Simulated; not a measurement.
# Rb3Cd (Pm-3m): frozen displacement of one atom in Python

The task is a frozen displacement of one atom, for Rb3Cd (Pm-3m).

Computed with an electronic-structure code through its Python package. Level of theory: DFT PBEsol, plane waves, PAW.

### 1 The system

The structure is cubic, space group Pm-3m (No. 221). The conventional cell has a = 6.313 Å, b = 6.313 Å, c = 6.313 Å, α = 90.00°, β = 90.00°, γ = 90.00°. Rb (site symmetry 4/mmm) has 8 Rb at 4.46 Å and 4 Cd at 4.46 Å in its first shell of neighbours. Cd (site symmetry m-3m) is surrounded by 12 Rb at 4.46 Å.

The script holds or builds the structure itself.

### 2 Script

The input, push.py:

```python
"""Frozen displacement of one atom in Rb3Cd."""

import warnings

import dft
import numpy as np

FUNCTIONAL = "PBEsol"
KMESH = (4, 4, 4)
SMEARING_WIDTH = 0.15
N_EMPTY = 4

warnings.simplefilter("ignore", dft.DeckWarning)

lattice = dft.Lattice.of(
    [6.312502, 0.0, 0.0],
    [0.0, 6.312502, 0.0],
    [0.0, 0.0, 6.312502],
)
sites = [
    ("Rb", [0.0, 0.5, 0.5]),
    ("Rb", [0.5, 0.0, 0.5]),
    ("Rb", [0.5, 0.5, 0.0]),
    ("Cd", [0.0, 0.0, 0.0]),
]
system = dft.Crystal(lattice=lattice)
for symbol, position in sites:
    system = system.atom(symbol, position)

inverse = np.linalg.inv(np.array(system.lattice.vectors))
home = np.array(system.sites[2].position)
values = np.linspace(-0.05, 0.05, 5)
energies, pulls = [], []
for shift in values:
    moved = system.move(2, to=home + shift * inverse[1])
    calculation = (
        moved.calculation()
        .functional(FUNCTIONAL)
        .pseudopotentials("paw")
        .kpoints(mesh=KMESH, center="monkhorst-pack")  # sampling of the Brillouin zone
        .occupations(dft.OccupationsMethod.METHFESSEL_PAXTON, width=SMEARING_WIDTH)
        .mixing("msr1")
        .scf(extra_bands=N_EMPTY)
        .forces()  # eV per angstrom
    )
    report = calculation.run(threads=1).report
    energies.append(report["free_energy_ev"])
    pulls.append(report["forces_ev_ang"][2][1])

# the force is minus the slope of the free energy
print("shift (A)   dE (eV)   force along y (eV/A)")
for shift, e, f in zip(values, energies, pulls):
    print(f"{shift:8.3f} {e - energies[2]:10.5f} {f:12.4f}")
print(f"stiffness from energies {2 * np.polyfit(values, energies, 2)[0]:.3f}, from forces {-np.polyfit(values, pulls, 1)[0]:.3f} eV/A^2")
```

### 3 What the engine is handed

The engine receives this input (first run):

```yaml
crystal:
  lattice:
    - [6.312502, 0.0, 0.0]
    - [0.0, 6.312502, 0.0]
    - [0.0, 0.0, 6.312502]
  atoms:
    - { symbol: Rb, position: [0.0, 0.5, 0.5] }
    - { symbol: Rb, position: [0.5, 0.0, 0.5] }
    - { symbol: Rb, position: [0.5, 0.4920792104303492, 0.0] }
    - { symbol: Cd, position: [0.0, 0.0, 0.0] }
kpoints:
  mp_grid:
    grid: [4, 4, 4]
    shift: [0.5, 0.5, 0.5]
hamiltonian:
  xc: pbesol
  pseudopotentials:
    kind: paw
scf:
  n_extra_bands: 4
  mixing:
    algorithm: msr1
  occupations:
    method: methfessel_paxton
    width: 0.15
output:
  forces: true
```

### 4 Launch

Launch:

```console
$ python push.py
```

What it wrote:

```text
shift (A)   dE (eV)   force along y (eV/A)
  -0.050    0.00044       0.0175
  -0.025    0.00011       0.0088
   0.000    0.00000       0.0000
   0.025    0.00011      -0.0088
   0.050    0.00044      -0.0175
stiffness from energies 0.351, from forces 0.351 eV/A^2
```

Wall time 22 s (1 thread of Arm Neoverse V1, shared host); peak memory 0.46 GiB.

### 5 Inputs of later runs

The engine's inputs for some of the other runs:

Run 2, against run 1:

```diff
@@ -9 +9 @@
-    - { symbol: Rb, position: [0.5, 0.4920792104303492, 0.0] }
+    - { symbol: Rb, position: [0.5, 0.4960396052151746, 0.0] }
```

Run 4, against run 1:

```diff
@@ -9 +9 @@
-    - { symbol: Rb, position: [0.5, 0.4920792104303492, 0.0] }
+    - { symbol: Rb, position: [0.5, 0.5039603947848255, 0.0] }
```

Run 5, against run 1:

```diff
@@ -9 +9 @@
-    - { symbol: Rb, position: [0.5, 0.4920792104303492, 0.0] }
+    - { symbol: Rb, position: [0.5, 0.5079207895696508, 0.0] }
```

### 6 What each run gave

From the records of these 5 runs:

| run | shift of atom 3 from run 1 (Å) | energy from run 3 (meV/atom) | SCF cycles | CPU time (s) |
| --- | --- | --- | --- | --- |
| 1 | 0.000 | 0.11 | 7 | 4.9 |
| 2 | 0.025 | 0.03 | 7 | 4.7 |
| 3 | 0.050 | 0.00 | 7 | 1.6 |
| 4 | 0.075 | 0.03 | 7 | 4.7 |
| 5 | 0.100 | 0.11 | 7 | 4.7 |

Energies are free energies F = E - TS of the smeared occupations. 

### 7 Outcome

```
                                    quantity          value
                               runs compared              5
                             range of energy  0.11 meV/atom
lowest point, shift of atom 3 from run 1 (Å)          0.050
```

In words: The lowest point, at 0.050, lies inside the range. So shallow a minimum is within the error of mesh and smearing. The ends stand 0.11 and 0.11 meV/atom above it. What to keep in mind:
- For a metal this k-point mesh is coarse: on a finer one energies can move by several to tens of meV an atom and pressures by half a GPa or more, differences at one mesh by less.
- In a metal a curvature from energy changes of a few meV or less hangs on mesh and smearing, in size and even in sign.
- The structure comes from a database of computed cells and needn't be a stable or known phase.
- All periodic images of the atom move with it, so the curvature is one diagonal element of the zone-centre force constants and no normal mode; a positive value doesn't exclude soft modes in which several atoms move.
